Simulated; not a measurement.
# AlN: single point

Aim: for AlN, one run (single point).

Method: DFT PBE, scalar-relativistic, plane waves, PAW.

**The experiment to reproduce.**

“Structural and optical properties of self-assembled AlN nanowires grown on SiO2/Si substrates by molecular beam epitaxy”, 2024, arxiv:2402.00216 quotes, for a bulk crystal of AlN at 0 K: band gap 6.0343 eV (an exciton energy, a little under the gap).

The results are compared with them further down.

## 1. The system as given

Symmetry: P6_3mc, No. 186, hexagonal system. Conventional cell: a = 3.110 Å, b = 3.110 Å, c = 4.980 Å, α = 90.00°, β = 90.00°, γ = 120.00°. Al (site symmetry 3m) has 4 N at 1.89 to 1.90 Å as nearest neighbours. N (site symmetry 3m) has 4 Al at 1.89 to 1.90 Å as nearest neighbours.

As a file:

```cif
data_structure
_symmetry_space_group_name_H-M 'P 1'
_symmetry_Int_Tables_number 1
_cell_length_a 9.3300
_cell_length_b 9.3300
_cell_length_c 9.9600
_cell_angle_alpha 90.000
_cell_angle_beta 90.000
_cell_angle_gamma 120.000
_cell_volume 750.85
loop_
_atom_site_label
_atom_site_type_symbol
_atom_site_fract_x
_atom_site_fract_y
_atom_site_fract_z
_atom_site_occupancy
Al1 Al 0.11111 0.22222 0.00000 1
Al2 Al 0.22222 0.11111 0.25000 1
N1 N 0.11111 0.22222 0.19100 1
N2 N 0.22222 0.11111 0.44100 1
Al3 Al 0.11111 0.22222 0.50000 1
Al4 Al 0.22222 0.11111 0.75000 1
N3 N 0.11111 0.22222 0.69100 1
N4 N 0.22222 0.11111 0.94100 1
Al5 Al 0.11111 0.55556 0.00000 1
Al6 Al 0.22222 0.44444 0.25000 1
N5 N 0.11111 0.55556 0.19100 1
N6 N 0.22222 0.44444 0.44100 1
Al7 Al 0.11111 0.55556 0.50000 1
Al8 Al 0.22222 0.44444 0.75000 1
N7 N 0.11111 0.55556 0.69100 1
N8 N 0.22222 0.44444 0.94100 1
Al9 Al 0.11111 0.88889 0.00000 1
Al10 Al 0.22222 0.77778 0.25000 1
N9 N 0.11111 0.88889 0.19100 1
N10 N 0.22222 0.77778 0.44100 1
Al11 Al 0.11111 0.88889 0.50000 1
Al12 Al 0.22222 0.77778 0.75000 1
N11 N 0.11111 0.88889 0.69100 1
N12 N 0.22222 0.77778 0.94100 1
Al13 Al 0.44444 0.22222 0.00000 1
Al14 Al 0.55556 0.11111 0.25000 1
N13 N 0.44444 0.22222 0.19100 1
N14 N 0.55556 0.11111 0.44100 1
Al15 Al 0.44444 0.22222 0.50000 1
Al16 Al 0.55556 0.11111 0.75000 1
N15 N 0.44444 0.22222 0.69100 1
N16 N 0.55556 0.11111 0.94100 1
Al17 Al 0.44444 0.55556 0.00000 1
Al18 Al 0.55556 0.44444 0.25000 1
N17 N 0.44444 0.55556 0.19100 1
N18 N 0.55556 0.44444 0.44100 1
Al19 Al 0.44444 0.55556 0.50000 1
Al20 Al 0.55556 0.44444 0.75000 1
N19 N 0.44444 0.55556 0.69100 1
N20 N 0.55556 0.44444 0.94100 1
Al21 Al 0.44444 0.88889 0.00000 1
Al22 Al 0.55556 0.77778 0.25000 1
N21 N 0.44444 0.88889 0.19100 1
N22 N 0.55556 0.77778 0.44100 1
Al23 Al 0.44444 0.88889 0.50000 1
Al24 Al 0.55556 0.77778 0.75000 1
N23 N 0.44444 0.88889 0.69100 1
N24 N 0.55556 0.77778 0.94100 1
Al25 Al 0.77778 0.22222 0.00000 1
Al26 Al 0.88889 0.11111 0.25000 1
N25 N 0.77778 0.22222 0.19100 1
N26 N 0.88889 0.11111 0.44100 1
Al27 Al 0.77778 0.22222 0.50000 1
Al28 Al 0.88889 0.11111 0.75000 1
N27 N 0.77778 0.22222 0.69100 1
N28 N 0.88889 0.11111 0.94100 1
Al29 Al 0.77778 0.55556 0.00000 1
Al30 Al 0.88889 0.44444 0.25000 1
N29 N 0.77778 0.55556 0.19100 1
N30 N 0.88889 0.44444 0.44100 1
Al31 Al 0.77778 0.55556 0.50000 1
Al32 Al 0.88889 0.44444 0.75000 1
N31 N 0.77778 0.55556 0.69100 1
N32 N 0.88889 0.44444 0.94100 1
Al33 Al 0.77778 0.88889 0.00000 1
Al34 Al 0.88889 0.77778 0.25000 1
N33 N 0.77778 0.88889 0.19100 1
N34 N 0.88889 0.77778 0.44100 1
Al35 Al 0.77778 0.88889 0.50000 1
Al36 Al 0.88889 0.77778 0.75000 1
N35 N 0.77778 0.88889 0.69100 1
N36 N 0.88889 0.77778 0.94100 1
```

## 2. Single point: AlN, no spin

input.yaml

```yaml
crystal:
  lattice:
    - [9.33, 0.0, 0.0]
    - [-4.665, 8.0800170173, 0.0]
    - [0.0, 0.0, 9.96]
  atoms:
    - { symbol: Al, position: [0.1111111111, 0.2222222222, 0.0] }
    - { symbol: Al, position: [0.2222222222, 0.1111111111, 0.25] }
    - { symbol: "N", position: [0.1111111111, 0.2222222222, 0.191] }
    - { symbol: "N", position: [0.2222222222, 0.1111111111, 0.441] }
    - { symbol: Al, position: [0.1111111111, 0.2222222222, 0.5] }
    - { symbol: Al, position: [0.2222222222, 0.1111111111, 0.75] }
    - { symbol: "N", position: [0.1111111111, 0.2222222222, 0.691] }
    - { symbol: "N", position: [0.2222222222, 0.1111111111, 0.941] }
    - { symbol: Al, position: [0.1111111111, 0.5555555556, 0.0] }
    - { symbol: Al, position: [0.2222222222, 0.4444444444, 0.25] }
    - { symbol: "N", position: [0.1111111111, 0.5555555556, 0.191] }
    - { symbol: "N", position: [0.2222222222, 0.4444444444, 0.441] }
    - { symbol: Al, position: [0.1111111111, 0.5555555556, 0.5] }
    - { symbol: Al, position: [0.2222222222, 0.4444444444, 0.75] }
    - { symbol: "N", position: [0.1111111111, 0.5555555556, 0.691] }
    - { symbol: "N", position: [0.2222222222, 0.4444444444, 0.941] }
    - { symbol: Al, position: [0.1111111111, 0.8888888889, 0.0] }
    - { symbol: Al, position: [0.2222222222, 0.7777777778, 0.25] }
    - { symbol: "N", position: [0.1111111111, 0.8888888889, 0.191] }
    - { symbol: "N", position: [0.2222222222, 0.7777777778, 0.441] }
    - { symbol: Al, position: [0.1111111111, 0.8888888889, 0.5] }
    - { symbol: Al, position: [0.2222222222, 0.7777777778, 0.75] }
    - { symbol: "N", position: [0.1111111111, 0.8888888889, 0.691] }
    - { symbol: "N", position: [0.2222222222, 0.7777777778, 0.941] }
    - { symbol: Al, position: [0.4444444444, 0.2222222222, 0.0] }
    - { symbol: Al, position: [0.5555555556, 0.1111111111, 0.25] }
    - { symbol: "N", position: [0.4444444444, 0.2222222222, 0.191] }
    - { symbol: "N", position: [0.5555555556, 0.1111111111, 0.441] }
    - { symbol: Al, position: [0.4444444444, 0.2222222222, 0.5] }
    - { symbol: Al, position: [0.5555555556, 0.1111111111, 0.75] }
    - { symbol: "N", position: [0.4444444444, 0.2222222222, 0.691] }
    - { symbol: "N", position: [0.5555555556, 0.1111111111, 0.941] }
    - { symbol: Al, position: [0.4444444444, 0.5555555556, 0.0] }
    - { symbol: Al, position: [0.5555555556, 0.4444444444, 0.25] }
    - { symbol: "N", position: [0.4444444444, 0.5555555556, 0.191] }
    - { symbol: "N", position: [0.5555555556, 0.4444444444, 0.441] }
    - { symbol: Al, position: [0.4444444444, 0.5555555556, 0.5] }
    - { symbol: Al, position: [0.5555555556, 0.4444444444, 0.75] }
    - { symbol: "N", position: [0.4444444444, 0.5555555556, 0.691] }
    - { symbol: "N", position: [0.5555555556, 0.4444444444, 0.941] }
    - { symbol: Al, position: [0.4444444444, 0.8888888889, 0.0] }
    - { symbol: Al, position: [0.5555555556, 0.7777777778, 0.25] }
    - { symbol: "N", position: [0.4444444444, 0.8888888889, 0.191] }
    - { symbol: "N", position: [0.5555555556, 0.7777777778, 0.441] }
    - { symbol: Al, position: [0.4444444444, 0.8888888889, 0.5] }
    - { symbol: Al, position: [0.5555555556, 0.7777777778, 0.75] }
    - { symbol: "N", position: [0.4444444444, 0.8888888889, 0.691] }
    - { symbol: "N", position: [0.5555555556, 0.7777777778, 0.941] }
    - { symbol: Al, position: [0.7777777778, 0.2222222222, 0.0] }
    - { symbol: Al, position: [0.8888888889, 0.1111111111, 0.25] }
    - { symbol: "N", position: [0.7777777778, 0.2222222222, 0.191] }
    - { symbol: "N", position: [0.8888888889, 0.1111111111, 0.441] }
    - { symbol: Al, position: [0.7777777778, 0.2222222222, 0.5] }
    - { symbol: Al, position: [0.8888888889, 0.1111111111, 0.75] }
    - { symbol: "N", position: [0.7777777778, 0.2222222222, 0.691] }
    - { symbol: "N", position: [0.8888888889, 0.1111111111, 0.941] }
    - { symbol: Al, position: [0.7777777778, 0.5555555556, 0.0] }
    - { symbol: Al, position: [0.8888888889, 0.4444444444, 0.25] }
    - { symbol: "N", position: [0.7777777778, 0.5555555556, 0.191] }
    - { symbol: "N", position: [0.8888888889, 0.4444444444, 0.441] }
    - { symbol: Al, position: [0.7777777778, 0.5555555556, 0.5] }
    - { symbol: Al, position: [0.8888888889, 0.4444444444, 0.75] }
    - { symbol: "N", position: [0.7777777778, 0.5555555556, 0.691] }
    - { symbol: "N", position: [0.8888888889, 0.4444444444, 0.941] }
    - { symbol: Al, position: [0.7777777778, 0.8888888889, 0.0] }
    - { symbol: Al, position: [0.8888888889, 0.7777777778, 0.25] }
    - { symbol: "N", position: [0.7777777778, 0.8888888889, 0.191] }
    - { symbol: "N", position: [0.8888888889, 0.7777777778, 0.441] }
    - { symbol: Al, position: [0.7777777778, 0.8888888889, 0.5] }
    - { symbol: Al, position: [0.8888888889, 0.7777777778, 0.75] }
    - { symbol: "N", position: [0.7777777778, 0.8888888889, 0.691] }
    - { symbol: "N", position: [0.8888888889, 0.7777777778, 0.941] }
scf:
  occupations: { method: fixed }
  n_extra_bands: 4
output:
  eigenvalues: true
  core_levels: { shells: { Al: "2p" }, eps_inf: 4.4 }
  write_density: true
  write_potential: true
  elf: true
  volumetric_format: npy
kpoints:
  mp_grid: { grid: [2, 2, 2] }
hamiltonian:
  xc: pbe
```

The run is started by

```
dft run input.yaml --threads 8 --pin off --max-ram 23552MiB --backend cpu --events-out ev --progress --plain --runs-dir out
```

The log of the run:

```text
Warning: RAYON_NUM_THREADS=8 ignored (pool sized by the plan → 8); use --threads N
scf.n_extra_bands = 4 over 144 filled bands (N_el = 288.0): the run solves 148 bands
Engine: dft, x86_64-unknown-linux-gnu
Pseudopotentials: kind: paw
Pseudopotential: Al, paw, valence charge 3, recommended cutoff 420 eV (normal), Al.paw
Pseudopotential: N, paw, valence charge 5, recommended cutoff 420 eV (normal), N.paw
Functional definition: PBE
  parameter kappa = 0.804
  parameter beta = 0.06672455060314922
  exchange = pbe_x(kappa = kappa, mu = beta*pi^2/3)
  correlation = pbe_c(beta = beta)
Crystal: 72 atoms, lattice volume = 750.850 Å³
Basis set: ecut = 420 eV, 14685 PW (Γ)
Bands: 148, of which v1, the nominal top of the filled ones, is band 144 counted from 1 (143 counted from 0)
Symmetry: 216 space group operations
Space group: P63mc (ITA 186), of the structure as read, at distance tolerance 9.1e-5 Å
k-points: 4 of 8
Non-local potential: Al, projectors of the file, l = 0: 2, l = 1: 2, l = 2: 1
Non-local potential: N, projectors of the file, l = 0: 2, l = 1: 2, l = 2: 1
PAW form: soft (Blöchl's): semilocal exchange-correlation on the pseudo side does not see the compensation charge
PAW one-centre angular grid: Al, 110 points (default); XC on 64 Gauss nodes
PAW one-centre angular grid: N, 110 points (default); XC on 64 Gauss nodes
Initial density: superposition of atomic densities (neutral atoms: chi_scale 0, normalization atom), corrected by the library's trained network
Initial wavefunctions: pseudopotential atomic-orbital guess
Functional: x = pbe(κ = 0.804, μ = 0.2195149727645171), c = pbe(β = 0.06672455060314922)
SCF iter   1: F=—  HF=-33272.921310 eV  |F-HF|=—  |Δ(HF+E_count)|=         —  Δρ=8.02e-4  dr2=2.10e-3  ethr=1.77e-3  ⟨swp⟩=5.0  Hψ=2838  notcnv=0  defer=5
preconditioner: auto → Resta (q_TF=auto, 2.326 Å⁻¹)  ε∞=5.7  [insulator: Δε(μ)=4.200 eV  Ē_g=10.627 eV  n_scr=156 (ndim 8)  ℏωp=23.0 eV  f_vac=0.000  ε∞_Penn≈5.7]
SCF iter   2: F=—  HF=-33272.922128 eV  |F-HF|=—  |Δ(HF+E_count)|=   8.18e-4  Δρ=4.42e-4  dr2=5.67e-4  ethr=7.29e-7  ⟨swp⟩=2.0  Hψ=1351  notcnv=0  defer=7
SCF iter   3: F=—  HF=-33272.923741 eV  |F-HF|=—  |Δ(HF+E_count)|=   1.61e-3  Δρ=5.65e-5  dr2=1.71e-5  ethr=1.97e-7  ⟨swp⟩=2.0  Hψ=1177  notcnv=0  defer=7
SCF iter   4: F=—  HF=-33272.924365 eV  |F-HF|=—  |Δ(HF+E_count)|=   6.24e-4  Δρ=1.49e-5  dr2=9.94e-7  ethr=5.92e-9  ⟨swp⟩=2.5  Hψ=1150  notcnv=0  defer=5
iter 5 did not close the SCF: its close was put off for the readings that it lacked (scf_convergence_deferred on its scf_iter line)
SCF iter   5: F=-33272.924366 eV  HF=-33272.924366 eV  |F-HF|=2.19e-8  |Δ(HF+E_count)|=   1.28e-6  Δρ=3.27e-6  dr2=5.73e-8  ethr=3.45e-10  ⟨swp⟩=2.0  Hψ=1141  notcnv=0  defer=5
SCF iter   6: F=-33272.924366 eV  HF=-33272.924366 eV  |F-HF|=8.37e-9  |Δ(HF+E_count)|=   1.14e-9  Δρ=1.47e-6  dr2=1.23e-8  ethr=1.99e-11  ⟨swp⟩=4.5  Hψ=2489  notcnv=0
SCF 1 converged in 6 iterations: F = -33272.924366 eV  dr2 = 1.23e-8
── core hole 1/1: 2p of Al 0 ──
── 2p of Al 0: 64.028 eV over the cell without the hole, in 10 iterations ──
SCF converged after 6 iterations
Free energy (F): -33272.924366 eV
Harris-Foulkes:  -33272.924366 eV  (|F-HF|=8.37e-9)
Internal energy: -33272.924366 eV  (E = F + TS)
E sigma→0 (E₀):  -33272.924366 eV
Fermi energy:    7.172592 eV
--- Per-component energies (eV) ---
  E_band       = 552.230115
  E_kinetic    = 5744.646468
  E_local      = -8061.698706  (includes V_loc(G=0)·N_el)
  E_nonlocal   = 1995.733967
  E_hartree    = 2800.390886
  E_xc         = -3668.052148
  E_vxc        = -3889.200301  (∫ρ·V_xc dr)
  E_paw        = -21426.295961  (= ΣΔE_a)
  E_vpaw       = -838.026994  (= ΣTr[D̂ρ^β])
  E_aug_tail   = 0.003497  (compensation charges beyond the density's cutoff)
  E_ewald      = -10657.652370
  E_smearing   = -0.000000  (= −TS)
  E_closure    = -0.000000  (closes the sum)
  Σ components = -33272.924366   (vs F -33272.924366, Δ=0.00e0)
--- Band table (eV) ---
  k-point 0: bands = ["-8.0162", "-7.1289", "-7.1289", "-6.7749", "-6.7749", "-6.7749", "-6.7749", "-6.7749", "-6.7749", "-6.1217", "-6.1217", "-6.1217", "-6.1217", "-6.1217", "-6.1217", "-6.1217", "-6.1217", "-6.1217", "-6.1217", "-6.1217", "-6.1217", "-5.8711", "-5.5197", "-5.5197", "-5.5197", "-5.5197", "-5.4734", "-5.4734", "-5.4734", "-5.4734", "-5.3510", "-5.3510", "-5.3510", "-5.3510", "-5.3510", "-5.3510", "1.1789", "2.3351", "2.3351", "2.3351", "2.3351", "2.3539", "2.3539", "2.4158", "2.4158", "2.4158", "2.4158", "2.4158", "2.4158", "2.4158", "2.4158", "2.4158", "2.4158", "2.4158", "2.4158", "2.6642", "2.6642", "2.6642", "2.6642", "2.6642", "2.6642", "2.7482", "2.7482", "2.7482", "2.7482", "2.7482", "2.7482", "3.3077", "3.3077", "3.3077", "3.3077", "3.3850", "3.3850", "3.3850", "3.3850", "3.8398", "3.8398", "3.8438", "3.8438", "3.8438", "3.8438", "3.8438", "3.8438", "4.7117", "4.7117", "4.7905", "4.7905", "4.7905", "4.7905", "5.3239", "5.3239", "5.3239", "5.3239", "5.3239", "5.3239", "5.6101", "5.6101", "5.6101", "5.6101", "5.6101", "5.6101", "5.6101", "5.6101", "5.6101", "5.6101", "5.6101", "5.6101", "5.9054", "5.9054", "5.9054", "5.9054", "5.9054", "5.9054", "5.9054", "5.9054", "5.9054", "5.9054", "5.9054", "5.9054", "6.3021", "6.3021", "6.3033", "6.3033", "6.3033", "6.3033", "6.3033", "6.3033", "6.3773", "6.3773", "6.3773", "6.3773", "6.6136", "6.6136", "6.6136", "6.6136", "6.6136", "6.6136", "6.6164", "6.6164", "6.6164", "6.6164", "6.9500", "6.9500", "7.1726", "11.3757", "12.2314", "12.2314", "13.0974"]
[... 3 lines left out ...]
--- Core levels from the valence top (the input states a gap; a hole's nearest image at 9.3 Å) ---
  the holes have spin, beside a run without
  atom         alike  shell      binding/eV   shift/eV difference/eV images/eV   SCF
  Al 0            36     2p          71.726     +0.000        64.028    +0.512    10
  the dataset of Al with a 2p hole: scattering error 0.001 eV (0.004 eV in the local channel); free atom: scalar-relativistic, large and small components
  the two lines of Al's 2p: 2p1/2 +0.276 eV and 2p3/2 -0.138 eV off its levels, 1 : 2 in strength
  the highest filled level without a hole stands at 7.1726 eV, at the point (0.0000, 0.0000, 0.0000)
  Al 0 2p: the alignment adds +0.0135 eV (standard deviation 0.0357 over 33 far atoms)
  a level is its difference with the images' term at an eps_inf of 4.4, the alignment and the highest filled level
```

Run time: 24 s. Hardware: 8 threads of AMD EPYC 7R43 (Zen 3), shared host; peak memory 4.5 GiB.

## 3. The runs side by side

| step | volume (Å³/atom) | pressure (GPa) | energy (eV) | gap on the mesh (eV) | time |
| --- | --- | --- | --- | --- | --- |
| 2 | 10.43 | n/a | -33272.924 | 4.20 | 24 s |

Against the measured gap of AlN, 6.0343 eV (an exciton energy, a little under the gap; 0 K; quoted in “Structural and optical properties of self-assembled AlN nanowires grown on SiO2/Si substrates by molecular beam epitaxy”, 2024, arxiv:2402.00216), the calculated 4.20 eV is off by -1.83 eV. 2 values of this kind are on record (6.034 to 6.0343 eV); this one was drawn at random. It is a Kohn-Sham gap, without temperature or zero-point motion. Semilocal functionals usually fall short of measured gaps.
